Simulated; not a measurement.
# C₅H₁₁Cl₃Si: one molecule under many settings

Aim: run C₅H₁₁Cl₃Si under a spread of inputs, and see what each costs and gives.

Program: an electronic-structure code, Gaussian basis. Level of theory: the settings change from run to run. These are calculated values, not measurements.

## (1) The geometry

An earlier PBE0-D4 in a triple-zeta def2 set relaxation fixed the geometry.

SMILES `CC(C)(C)C[Si](Cl)(Cl)Cl`, 20 atoms, charge 0, spin multiplicity 1.

Atoms are counted from 1 here; the program's logs count them from 0.

Bond lengths: C1–C2 1.526 Å, C1–H10 1.093 Å, C1–H11 1.091 Å, C1–H12 1.093 Å, C2–C3 1.526 Å, C2–C4 1.529 Å, C2–C5 1.539 Å, C3–H13 1.093 Å, C3–H14 1.093 Å, C3–H15 1.091 Å, C4–H16 1.093 Å, C4–H17 1.093 Å, C4–H18 1.093 Å, C5–Si6 1.855 Å, C5–H19 1.098 Å, C5–H20 1.098 Å, Si6–Cl7 2.042 Å, Si6–Cl8 2.042 Å and more. Angles: C2–C1–H10 110.0°, C2–C1–H11 111.9°, C2–C1–H12 111.4°, H10–C1–H11 107.7°, H10–C1–H12 107.8°, H11–C1–H12 107.8°, C1–C2–C3 109.6°, C1–C2–C4 108.8°, C1–C2–C5 111.2°, C3–C2–C4 108.8°, C3–C2–C5 111.2°, C4–C2–C5 107.0°, C2–C3–H13 110.0°, C2–C3–H14 111.4°, C2–C3–H15 111.9°, H13–C3–H14 107.8°, H13–C3–H15 107.7°, H14–C3–H15 107.8° and more.

Coordinates:

```mol
C5H11Cl3Si
  3D, bonds by distance, orders not assigned

 20 19  0  0  0  0  0  0  0  0999 V2000
   -0.6761   -1.5076   -0.1925 C   0  0
   -0.0002   -0.3185    0.4832 C   0  0
   -1.0534    0.5448    1.1709 C   0  0
    0.9765   -0.8396    1.5378 C   0  0
    0.8222    0.5029   -0.5262 C   0  0
    0.1028    1.3590   -2.0068 Si  0  0
   -1.2579    2.8098   -1.5460 Cl  0  0
   -0.7722    0.0967   -3.3519 Cl  0  0
    1.6594    2.2760   -2.9655 Cl  0  0
   -1.1612   -2.1381    0.5573 H   0  0
   -1.4400   -1.1908   -0.9045 H   0  0
    0.0486   -2.1245   -0.7309 H   0  0
   -1.5487   -0.0268    1.9601 H   0  0
   -0.6050    1.4304    1.6294 H   0  0
   -1.8216    0.8823    0.4731 H   0  0
    1.7456   -1.4718    1.0855 H   0  0
    0.4496   -1.4352    2.2880 H   0  0
    1.4775   -0.0156    2.0534 H   0  0
    1.6117   -0.1305   -0.9526 H   0  0
    1.3508    1.3064    0.0043 H   0  0
  1  2  8  0
  2  3  8  0
  2  4  8  0
  2  5  8  0
  5  6  8  0
  6  7  8  0
  6  8  8  0
  6  9  8  0
  1 10  8  0
  1 11  8  0
  1 12  8  0
  3 13  8  0
  3 14  8  0
  3 15  8  0
  4 16  8  0
  4 17  8  0
  4 18  8  0
  5 19  8  0
  5 20  8  0
M  END
```

## (2) RPA/6-31G*

Set apart from the defaults: coordinates scaled by 0.92, correlated electrons set to outside_noble_gas, the search for lower states set to full.

The input, in.yaml:

```yaml
crystal:
  periodic: [false, false, false]
  atoms:
    - {symbol: C, position_ang: [-0.622030, -1.387020, -0.177063]}
    - {symbol: C, position_ang: [-0.000202, -0.293022, 0.444539]}
    - {symbol: C, position_ang: [-0.969125, 0.501210, 1.077188]}
    - {symbol: C, position_ang: [0.898413, -0.772399, 1.414773]}
    - {symbol: C, position_ang: [0.756384, 0.462712, -0.484104]}
    - {symbol: Si, position_ang: [0.094557, 1.250320, -1.846277]}
    - {symbol: Cl, position_ang: [-1.157241, 2.585024, -1.422336]}
    - {symbol: Cl, position_ang: [-0.710429, 0.088976, -3.083778]}
    - {symbol: Cl, position_ang: [1.526691, 2.093877, -2.728289]}
    - {symbol: H, position_ang: [-1.068263, -1.967040, 0.512721]}
    - {symbol: H, position_ang: [-1.324790, -1.095565, -0.832145]}
    - {symbol: H, position_ang: [0.044699, -1.954540, -0.672394]}
    - {symbol: H, position_ang: [-1.424818, -0.024624, 1.803264]}
    - {symbol: H, position_ang: [-0.556616, 1.315935, 1.499093]}
    - {symbol: H, position_ang: [-1.675914, 0.811704, 0.435280]}
    - {symbol: H, position_ang: [1.605931, -1.354060, 0.998653]}
    - {symbol: H, position_ang: [0.413654, -1.320380, 2.104954]}
    - {symbol: H, position_ang: [1.359285, -0.014331, 1.889116]}
    - {symbol: H, position_ang: [1.482766, -0.120047, -0.876403]}
    - {symbol: H, position_ang: [1.242774, 1.201919, 0.003928]}
basis:
  gaussian: {orbitals: "6-31G*"}
hamiltonian: {xc: {name: PBE}}
correlation: {method: rpa, electrons: outside_noble_gas}
scf: {lower_state_search: full}
```

Started as:

```console
$ dft run in.yaml --threads 4 --pin off --events-out ev --progress --plain --max-ram 66560MiB --backend cpu
```

Log:

```text
Functional definition: PBE
  name "PBE"
  cite "Perdew, Burke & Ernzerhof, Phys. Rev. Lett. 77, 3865 (1996) doi:10.1103/PhysRevLett.77.3865"
  parent pbe
  parameter kappa = 0.804
  parameter beta = 0.06672455060314922
  exchange = pbe_x(kappa = kappa, mu = beta*pi^2/3)
  correlation = pbe_c(beta = beta)
1722 factors; integrals over basis functions are off by at most 6.9e-4 eV
mean field evaluation 1: about -50760.2374 eV, gradient 9.3e1 eV
mean field evaluation 2: about -50760.2292 eV, gradient 9.3e1 eV
mean field evaluation 4: about -50779.4769 eV, gradient 2.1e1 eV
mean field evaluation 8: about -50780.4708 eV, gradient 5.0e-1 eV
mean field evaluation 16: about -50780.4722 eV, gradient 9.3e-5 eV
mean field -50780.47218091 eV, -1866.1479324083 hartree, gradient 6.3e-6 eV, S^2 0.000000; 0 other end points of the search recorded, 0 dependent functions left out
25 core orbitals not correlated: weight in the atoms' cores, before any rotation towards them, 1.000 or more for the frozen orbitals, at most 0.000 for the correlated occupied ones
reference -50695.84490991 eV, -1863.0379375612 hartree; 28, 28 occupied and 120, 120 virtual orbitals, 1722 factors
Total energy: -50745.33029948 eV, -1864.8564920856 hartree
```

It took 4.9 s on 4 threads of AMD EPYC 7R13, shared host; peak memory 0.46 GiB.

## (3) RPA/def2-mTZVP

This run has charge +1, multiplicity 2, the search for lower states set to light.

The input, in.yaml:

```yaml
crystal:
  periodic: [false, false, false]
  atoms:
    - {symbol: C, position_ang: [-0.676120, -1.507630, -0.192460]}
    - {symbol: C, position_ang: [-0.000219, -0.318502, 0.483194]}
    - {symbol: C, position_ang: [-1.053397, 0.544794, 1.170856]}
    - {symbol: C, position_ang: [0.976535, -0.839564, 1.537797]}
    - {symbol: C, position_ang: [0.822157, 0.502947, -0.526200]}
    - {symbol: Si, position_ang: [0.102780, 1.359044, -2.006822]}
    - {symbol: Cl, position_ang: [-1.257871, 2.809808, -1.546017]}
    - {symbol: Cl, position_ang: [-0.772205, 0.096713, -3.351933]}
    - {symbol: Cl, position_ang: [1.659447, 2.275953, -2.965532]}
    - {symbol: H, position_ang: [-1.161155, -2.138086, 0.557306]}
    - {symbol: H, position_ang: [-1.439989, -1.190832, -0.904505]}
    - {symbol: H, position_ang: [0.048585, -2.124500, -0.730863]}
    - {symbol: H, position_ang: [-1.548715, -0.026765, 1.960069]}
    - {symbol: H, position_ang: [-0.605017, 1.430365, 1.629448]}
    - {symbol: H, position_ang: [-1.821646, 0.882287, 0.473131]}
    - {symbol: H, position_ang: [1.745577, -1.471804, 1.085493]}
    - {symbol: H, position_ang: [0.449624, -1.435196, 2.287993]}
    - {symbol: H, position_ang: [1.477484, -0.015578, 2.053386]}
    - {symbol: H, position_ang: [1.611702, -0.130486, -0.952612]}
    - {symbol: H, position_ang: [1.350842, 1.306434, 0.004270]}
basis:
  gaussian: {orbitals: def2-mTZVP}
total_charge: 1
magnetization: {spin_polarized: true, initial_magnetization: 1}
hamiltonian: {xc: {name: HF}}
correlation: {method: rpa}
scf: {lower_state_search: light}
```

The command is unchanged.

Log:

```text
Functional definition: HF
  name "HF"
  cite "Fock, Z. Phys. 61, 126 (1930) doi:10.1007/BF01340294"
  parent pbe
  exchange = exact_x
  correlation = 0
2012 factors; integrals over basis functions are off by at most 1.1e-3 eV
mean field evaluation 1: about -50685.7500 eV, gradient 4.0e1 eV
mean field evaluation 2: about -50685.7522 eV, gradient 4.0e1 eV
mean field evaluation 4: about -50693.4891 eV, gradient 1.5e1 eV
mean field evaluation 8: about -50694.8998 eV, gradient 1.3e0 eV
mean field evaluation 16: about -50695.1721 eV, gradient 1.8e0 eV
mean field evaluation 32: about -50695.1951 eV, gradient 1.8e0 eV
mean field evaluation 64: about -50694.0135 eV, gradient 3.4e0 eV
mean field evaluation 96: about -50695.2306 eV, gradient 1.7e0 eV
mean field evaluation 128: about -50695.5530 eV, gradient 3.3e-1 eV
mean field evaluation 160: about -50695.1885 eV, gradient 1.4e0 eV
mean field -50695.56406670 eV, -1863.0276167638 hartree, gradient 3.1e-6 eV, S^2 0.768124; 18 other end points of the search recorded, 0 dependent functions left out
25 core orbitals not correlated: weight in the atoms' cores, before any rotation towards them, 1.000 or more for the frozen orbitals, at most 0.000 for the correlated occupied ones
reference -50695.56406670 eV, -1863.0276167638 hartree; 28, 27 occupied and 163, 164 virtual orbitals, 2012 factors
Total energy: -50732.95409195 eV, -1864.4016748479 hartree
```

Wall time 1.7 min (4 threads of AMD EPYC 7R13, shared host); peak memory 1.1 GiB.

⟨S²⟩ 0.768.

## (4) PBE0-DH/aug-cc-pVDZ

This run has relativity set to scalar.

Edit in.yaml of step 3 so:

```diff
@@ -24,7 +24,4 @@
 basis:
-  gaussian: {orbitals: def2-mTZVP}
-total_charge: 1
-magnetization: {spin_polarized: true, initial_magnetization: 1}
-hamiltonian: {xc: {name: HF}}
-correlation: {method: rpa}
-scf: {lower_state_search: light}
+  gaussian: {orbitals: aug-cc-pVDZ}
+hamiltonian: {xc: {name: PBE0-DH}, pseudopotentials: {relativity: scalar}}
+output: {forces: true}
```

Started as:

```console
$ dft run in.yaml --threads 4 --pin off --events-out ev --progress --plain --max-ram 66560MiB --backend cuda --devices 0, --max-vram 37GiB
```

Log:

```text
Functional definition: PBE0-DH
  name "PBE0-DH"
  cite "Brémond & Adamo, J. Chem. Phys. 135, 024106 (2011) doi:10.1063/1.3604569"
  cite "Perdew, Burke & Ernzerhof, Phys. Rev. Lett. 77, 3865 (1996) doi:10.1103/PhysRevLett.77.3865"
  parameter a = 1/2
  parameter c = 1/8
  exchange = (1 - a)*pbe_x + a*exact_x
  correlation = (1 - c)*pbe_c + c*(mp2_os + mp2_ss)
3191 factors; integrals over basis functions are off by at most 4.8e-4 eV
mean field evaluation 1: about -50892.7225 eV, gradient 6.8e1 eV
mean field evaluation 2: about -50892.8162 eV, gradient 6.8e1 eV
mean field evaluation 4: about -50904.2673 eV, gradient 8.3e0 eV
mean field evaluation 8: about -50904.4322 eV, gradient 3.9e-1 eV
mean field evaluation 16: about -50904.4326 eV, gradient 1.5e-4 eV
mean field -50904.43261598 eV, -1870.7033943736 hartree, gradient 4.2e-6 eV, S^2 0.000000; 0 other end points of the search recorded, 0 dependent functions left out
25 core orbitals not correlated: weight in the atoms' cores, before any rotation towards them, 1.000 or more for the frozen orbitals, at most 0.000 for the correlated occupied ones
reference -50904.43267306 eV, -1870.7033964711 hartree; 28, 28 occupied and 269, 269 virtual orbitals, 3191 factors
second order -43.74931394 eV of doubles, -0.00000000 eV of singles
the calculation of the forces begins
Total energy: -50909.90133730 eV, -1870.9043661752 hartree
Relativity: scalar
Atom 0 at    -0.676120    -1.507630    -0.192460 Å, force     0.040706     0.068873     0.034420 eV/Å
Atom 1 at    -0.000219    -0.318502     0.483194 Å, force    -0.013825    -0.001074    -0.002357 eV/Å
Atom 2 at    -1.053397     0.544794     1.170856 Å, force     0.061724    -0.045354    -0.041590 eV/Å
Atom 3 at     0.976535    -0.839564     1.537797 Å, force    -0.048380     0.035593    -0.067053 eV/Å
Atom 4 at     0.822157     0.502947    -0.526200 Å, force    -0.018007    -0.091222     0.132332 eV/Å
Atom 5 at     0.102780     1.359044    -2.006822 Å, force     0.086973    -0.200934     0.324856 eV/Å
Atom 6 at    -1.257871     2.809808    -1.546017 Å, force    -0.285513     0.311945     0.071941 eV/Å
Atom 7 at    -0.772205     0.096713    -3.351933 Å, force    -0.185935    -0.245092    -0.298709 eV/Å
Atom 8 at     1.659447     2.275953    -2.965532 Å, force     0.308315     0.194094    -0.208753 eV/Å
Atom 9 at    -1.161155    -2.138086     0.557306 Å, force    -0.041027    -0.050594     0.067893 eV/Å
Atom 10 at    -1.439989    -1.190832    -0.904505 Å, force    -0.068239     0.035810    -0.066087 eV/Å
Atom 11 at     0.048585    -2.124500    -0.730863 Å, force     0.069576    -0.052541    -0.041875 eV/Å
Atom 12 at    -1.548715    -0.026765     1.960069 Å, force    -0.040516    -0.053338     0.066061 eV/Å
Atom 13 at    -0.605017     1.430365     1.629448 Å, force     0.046360     0.073811     0.041977 eV/Å
Atom 14 at    -1.821646     0.882287     0.473131 Å, force    -0.067152     0.029637    -0.070152 eV/Å
Atom 15 at     1.745577    -1.471804     1.085493 Å, force     0.067270    -0.058122    -0.044514 eV/Å
Atom 16 at     0.449624    -1.435196     2.287993 Å, force    -0.052481    -0.050919     0.062039 eV/Å
Atom 17 at     1.477484    -0.015578     2.053386 Å, force     0.042159     0.077598     0.045605 eV/Å
Atom 18 at     1.611702    -0.130486    -0.952612 Å, force     0.060686    -0.053467    -0.045843 eV/Å
Atom 19 at     1.350842     1.306434     0.004270 Å, force     0.037309     0.075295     0.039810 eV/Å
Dipole moment:     0.104479    -0.275745     0.442298 e Å
```

It took 15 s on 1 × H100 (card shared with other runs) with 4 threads of AMD EPYC 7R13, shared host; peak host memory 2.7 GiB.

Largest force 0.429 eV/Å, dipole 2.55 D.

## (5) wB97/6-31G*

Options: atoms shaken by 0.15 Å, a grid of angular degree 23, the search for lower states set to light.

The input, in.yaml:

```yaml
crystal:
  periodic: [false, false, false]
  atoms:
    - {symbol: C, position_ang: [-0.554162, -1.320044, -0.229498]}
    - {symbol: C, position_ang: [0.087129, -0.182326, 0.308038]}
    - {symbol: C, position_ang: [-1.093159, 0.610543, 1.079434]}
    - {symbol: C, position_ang: [0.815952, -0.619705, 1.395251]}
    - {symbol: C, position_ang: [0.654310, 0.400887, -0.491694]}
    - {symbol: Si, position_ang: [0.215307, 1.123602, -2.093667]}
    - {symbol: Cl, position_ang: [-1.162419, 2.910406, -1.638948]}
    - {symbol: Cl, position_ang: [-0.768556, 0.049548, -3.453951]}
    - {symbol: Cl, position_ang: [1.501852, 2.199996, -3.000542]}
    - {symbol: H, position_ang: [-1.199413, -2.404835, 0.642901]}
    - {symbol: H, position_ang: [-1.536970, -1.169488, -1.056991]}
    - {symbol: H, position_ang: [-0.064514, -2.060144, -0.724342]}
    - {symbol: H, position_ang: [-1.613770, -0.186062, 1.674193]}
    - {symbol: H, position_ang: [-0.372446, 1.326895, 1.628726]}
    - {symbol: H, position_ang: [-1.754880, 0.913599, 0.423576]}
    - {symbol: H, position_ang: [1.765290, -1.393687, 1.121462]}
    - {symbol: H, position_ang: [0.485230, -1.636715, 2.232059]}
    - {symbol: H, position_ang: [1.551595, 0.207283, 2.148877]}
    - {symbol: H, position_ang: [1.579988, -0.114244, -0.838061]}
    - {symbol: H, position_ang: [1.174374, 1.325585, -0.112165]}
basis:
  gaussian: {orbitals: "6-31G*", final_grid: {core_spheres: 8, valence_spheres: 7, degree: 23}}
hamiltonian: {xc: {name: wB97}}
scf: {lower_state_search: light}
output: {forces: true}
```

Started as:

```console
$ dft run in.yaml --threads 4 --pin off --events-out ev --progress --plain --max-ram 66560MiB --backend cpu
```

Log:

```text
Functional definition: wB97
  name "wB97"
  cite "Chai & Head-Gordon, J. Chem. Phys. 128, 084106 (2008) doi:10.1063/1.2834918"
  cite "Becke, J. Chem. Phys. 107, 8554 (1997) doi:10.1063/1.475007"
  parameter omega = 0.4/bohr
  parameter cx1 = 1.13116
  parameter cx2 = -2.74915
  parameter cx3 = 12.0900
  parameter cx4 = -5.71642
  parameter css1 = -2.55352
  parameter css2 = 11.8926
  parameter css3 = -26.9452
  parameter css4 = 17.0927
  parameter cos1 = 3.99051
  parameter cos2 = -17.0066
  parameter cos3 = 1.07292
  parameter cos4 = 8.88211
  # The coefficients of nought are those of the uniform gas.
  exchange = spin_sum(e_x_unif_sr(omega)*poly(b97_u_x, 1, cx1, cx2, cx3, cx4)) + exact_x_lr(omega)
  correlation = spin_sum(e_c_pw_same_spin*poly(b97_u_same, 1, css1, css2, css3, css4))
      + integral(e_c_pw_opposite_spin*poly(b97_u_opposite, 1, cos1, cos2, cos3, cos4))
2202 factors; their error is unknown
660 factors; integrals over basis functions are off by at most 1.8e-5 eV
mean field evaluation 1: about -50795.0215 eV, gradient 4.5e1 eV
mean field evaluation 2: about -50796.8294 eV, gradient 3.9e1 eV
mean field evaluation 4: about -50800.2857 eV, gradient 2.1e0 eV
mean field evaluation 8: about -50800.2956 eV, gradient 9.7e-2 eV
mean field evaluation 16: about -50800.1549 eV, gradient 1.7e-4 eV
mean field -50800.15491565 eV, -1866.8712595683 hartree, gradient 1.7e-5 eV, S^2 0.000000; 0 other end points of the search recorded, 0 dependent functions left out
the calculation of the forces begins
reference -50800.15490692 eV, -1866.8712592476 hartree; 53, 53 occupied and 120, 120 virtual orbitals, 2202 factors
Total energy: -50800.15490692 eV, -1866.8712592476 hartree
Atom 0 at    -0.554162    -1.320044    -0.229498 Å, force    -9.539804    -6.093521    -0.922779 eV/Å
Atom 1 at     0.087129    -0.182326     0.308038 Å, force   -19.182253   -12.191348    20.089618 eV/Å
Atom 2 at    -1.093159     0.610543     1.079434 Å, force     5.442172    -2.491217     3.445738 eV/Å
Atom 3 at     0.815952    -0.619705     1.395251 Å, force     9.627401    -6.411321     9.508671 eV/Å
Atom 4 at     0.654310     0.400887    -0.491694 Å, force    17.812829    16.937155   -21.137989 eV/Å
Atom 5 at     0.215307     1.123602    -2.093667 Å, force    -4.764058     2.019182     1.478084 eV/Å
Atom 6 at    -1.162419     2.910406    -1.638948 Å, force     0.833206    -1.905053    -0.145062 eV/Å
Atom 7 at    -0.768556     0.049548    -3.453951 Å, force    -0.348730    -0.792471    -0.627181 eV/Å
Atom 8 at     1.501852     2.199996    -3.000542 Å, force     3.152275     1.217121    -1.454933 eV/Å
Atom 9 at    -1.199413    -2.404835     0.642901 Å, force     1.792246     3.921060    -2.022470 eV/Å
Atom 10 at    -1.536970    -1.169488    -1.056991 Å, force     2.844438     0.213683     2.734464 eV/Å
Atom 11 at    -0.064514    -2.060144    -0.724342 Å, force     2.876477    -1.839752    -1.861602 eV/Å
Atom 12 at    -1.613770    -0.186062     1.674193 Å, force     0.705292     1.086175     0.214764 eV/Å
Atom 13 at    -0.372446     1.326895     1.628726 Å, force    -2.463244    -0.287206    -0.329464 eV/Å
Atom 14 at    -1.754880     0.913599     0.423576 Å, force    -3.529289     2.785139    -3.571609 eV/Å
Atom 15 at     1.765290    -1.393687     1.121462 Å, force    -1.964648     2.371405    -0.400438 eV/Å
Atom 16 at     0.485230    -1.636715     2.232059 Å, force    -0.304351     4.059080    -2.447390 eV/Å
Atom 17 at     1.551595     0.207283     2.148877 Å, force    -2.896069    -2.156624    -2.533667 eV/Å
Atom 18 at     1.579988    -0.114244    -0.838061 Å, force     0.156219    -0.350834    -0.091429 eV/Å
Atom 19 at     1.174374     1.325585    -0.112165 Å, force    -0.250110    -0.090651     0.074675 eV/Å
Dipole moment:     0.531820    -0.650850     0.261322 e Å
```

It took 3.4 s on 4 threads of AMD EPYC 7R13, shared host; peak memory 0.5 GiB.

Largest force 32.419 eV/Å, dipole 4.23 D.

## (6) B3LYP/cc-pVTZ

Set apart from the defaults: atoms shaken by 0.15 Å.

The input, in.yaml:

```yaml
crystal:
  periodic: [false, false, false]
  atoms:
    - {symbol: C, position_ang: [-0.730636, -1.559639, 0.013218]}
    - {symbol: C, position_ang: [-0.286829, -0.374144, 0.432343]}
    - {symbol: C, position_ang: [-0.868448, 0.778682, 0.964253]}
    - {symbol: C, position_ang: [0.876061, -1.153462, 1.597825]}
    - {symbol: C, position_ang: [0.795356, 0.634933, -0.511528]}
    - {symbol: Si, position_ang: [0.201572, 1.246160, -1.940322]}
    - {symbol: Cl, position_ang: [-0.947716, 2.867793, -1.530516]}
    - {symbol: Cl, position_ang: [-0.825911, -0.304588, -3.268311]}
    - {symbol: Cl, position_ang: [1.722872, 2.177588, -3.077554]}
    - {symbol: H, position_ang: [-1.319705, -2.091573, 0.617156]}
    - {symbol: H, position_ang: [-1.527442, -1.028639, -1.046647]}
    - {symbol: H, position_ang: [-0.026295, -2.343494, -0.603322]}
    - {symbol: H, position_ang: [-1.386654, 0.043489, 2.051184]}
    - {symbol: H, position_ang: [-0.683815, 1.346389, 1.513464]}
    - {symbol: H, position_ang: [-1.971921, 0.899540, 0.416843]}
    - {symbol: H, position_ang: [2.056805, -1.418067, 0.911513]}
    - {symbol: H, position_ang: [0.730789, -1.184779, 1.979782]}
    - {symbol: H, position_ang: [1.578355, -0.032436, 1.919634]}
    - {symbol: H, position_ang: [1.834192, 0.047968, -0.764419]}
    - {symbol: H, position_ang: [1.171076, 0.982251, 0.195951]}
basis:
  gaussian: {orbitals: cc-pVTZ}
hamiltonian: {xc: {name: B3LYP}}
```

Started as:

```console
$ dft run in.yaml --threads 4 --pin off --events-out ev --progress --plain --max-ram 66560MiB --backend cuda --devices 0, --max-vram 37GiB
```

Log:

```text
Functional definition: B3LYP
  name "B3LYP"
  cite "Stephens, Devlin, Chabalowski & Frisch, J. Phys. Chem. 98, 11623 (1994) doi:10.1021/j100096a001"
  cite "Becke, Phys. Rev. A 38, 3098 (1988) doi:10.1103/PhysRevA.38.3098"
  cite "Lee, Yang & Parr, Phys. Rev. B 37, 785 (1988) doi:10.1103/PhysRevB.37.785"
  cite "Vosko, Wilk & Nusair, Can. J. Phys. 58, 1200 (1980) doi:10.1139/p80-159"
  parameter a0 = 0.2
  parameter ax = 0.72
  parameter ac = 0.81
  exchange = (1 - a0 - ax)*slater_x + ax*b88_x + a0*exact_x
  correlation = (1 - ac)*vwn_rpa_c + ac*lyp_c
2628 factors; their error is unknown
mean field evaluation 1: about -50723.0858 eV, gradient 1.3e2 eV
mean field evaluation 2: about -50582.0318 eV, gradient 2.1e2 eV
mean field evaluation 4: about -50759.4251 eV, gradient 3.1e1 eV
mean field evaluation 8: about -50761.5901 eV, gradient 3.7e-1 eV
mean field evaluation 16: about -50761.7548 eV, gradient 1.6e-2 eV
mean field -50761.75479130 eV, -1865.4600810270 hartree, gradient 1.6e-5 eV, S^2 0.000000; 0 other end points of the search recorded, 0 dependent functions left out
reference -50761.75516402 eV, -1865.4600947244 hartree; 53, 53 occupied and 387, 387 virtual orbitals, 2628 factors
Total energy: -50761.75516402 eV, -1865.4600947244 hartree
```

It took 4.8 s on 1 × H100 (card shared with other runs) with 4 threads of AMD EPYC 7R13, shared host; peak host memory 0.93 GiB.

(Continued in part 2 of 2.)
